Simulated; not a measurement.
**Ionisation energy and size from Ni²⁺ to Pt²⁺**

How do ionisation energy and radius run along this set of elements? Each needs two runs, the species and its ion; the difference of their energies is the Δ-SCF value.

Method: Dirac Kohn-Sham, LDA (Slater exchange, Perdew-Wang correlation), spin-unpolarised, spherical densities, finite nucleus; open shells fill j = l - 1/2 first. Code: a radial shooting solver on a logarithmic mesh, Libxc functionals.

**1. The system**

| Item | Value |
| --- | --- |
| species | Ni²⁺, Pd²⁺, Pt²⁺ |
| runs | 6, each species and its next ion |

**2. Ni²⁺, [Ar] 3d8**

Input:

```text
Z 28
configuration [Ar] 3d8
relativity Dirac
functional lda,pw
spin unpolarised
j_filling energy
nucleus finite rms 3.7757 fm
c 137.035999084
```

**3. Ni³⁺, [Ar] 3d7**

Input: that of step 2 with these lines changed.

```diff
@@ -1,3 +1,3 @@
 Z 28
-configuration [Ar] 3d8
+configuration [Ar] 3d7
 relativity Dirac
```

**4. Pd²⁺, [Kr] 4d8**

Input:

```text
Z 46
configuration [Kr] 4d8
relativity Dirac
functional lda,pw
spin unpolarised
j_filling energy
nucleus finite rms 4.5318 fm
c 137.035999084
```

**5. Pd³⁺, [Kr] 4d7**

Input: that of step 4 with these lines changed.

```diff
@@ -1,3 +1,3 @@
 Z 46
-configuration [Kr] 4d8
+configuration [Kr] 4d7
 relativity Dirac
```

**6. Pt²⁺, [Xe] 4f14 5d8**

Input:

```text
Z 78
configuration [Xe] 4f14 5d8
relativity Dirac
functional lda,pw
spin unpolarised
j_filling energy
nucleus finite rms 5.427 fm
c 137.035999084
```

**7. Pt³⁺, [Xe] 4f14 5d7**

Input: that of step 6 with these lines changed.

```diff
@@ -1,3 +1,3 @@
 Z 78
-configuration [Xe] 4f14 5d8
+configuration [Xe] 4f14 5d7
 relativity Dirac
```

What does the calculation give? Wanted: for each run, species; configuration; Δ-SCF; NIST; −ε(HOMO); its level; widest level; its <r>.

The runs gave:

| species | configuration | Δ-SCF (eV) | NIST (eV) | −ε(HOMO) (eV) | its level | widest level | its <r> (bohr) |
| --- | --- | --- | --- | --- | --- | --- | --- |
| Ni²⁺ | [Ar] 3d8 | 37.673 | 35.19 (exp.) | 28.590 | 3d5/2 | 3d5/2 | 0.971 |
| Pd²⁺ | [Kr] 4d8 | 34.325 | 32.930 (semi-emp.) | 27.324 | 4d5/2 | 4d5/2 | 1.38 |
| Pt²⁺ | [Xe] 4f14 5d8 | 31.743 | 29 (theory) | 25.464 | 5d5/2 | 5d5/2 | 1.58 |

What this shows: Reference values: NIST Atomic Spectra Database (exp. measured, semi-emp. semi-empirical, theory a theoretical value adopted there). By these runs, which need not match the measured order, Ni²⁺ holds its electron most tightly (37.673 eV) and Pt²⁺ least (31.743 eV); the widest outer orbital is the 5d5/2 of Pt²⁺. The Δ-SCF values miss the measured or semi-empirical entries by +5.7 % in the signed mean; the largest miss is +7.1 % (Ni²⁺). Spin polarisation and multiplet splitting are left out, so open shells lie too high by an amount that depends on their filling.

**Sources of the measured values.**

NIST Atomic Spectra Database reports: ionisation energy of Ni²⁺ 35.187 ± 0.019 eV.

Timing: 6 timed runs behind this took 0.07 to 0.15 s of wall time each (median 0.095 s), on one thread (processor not recorded).
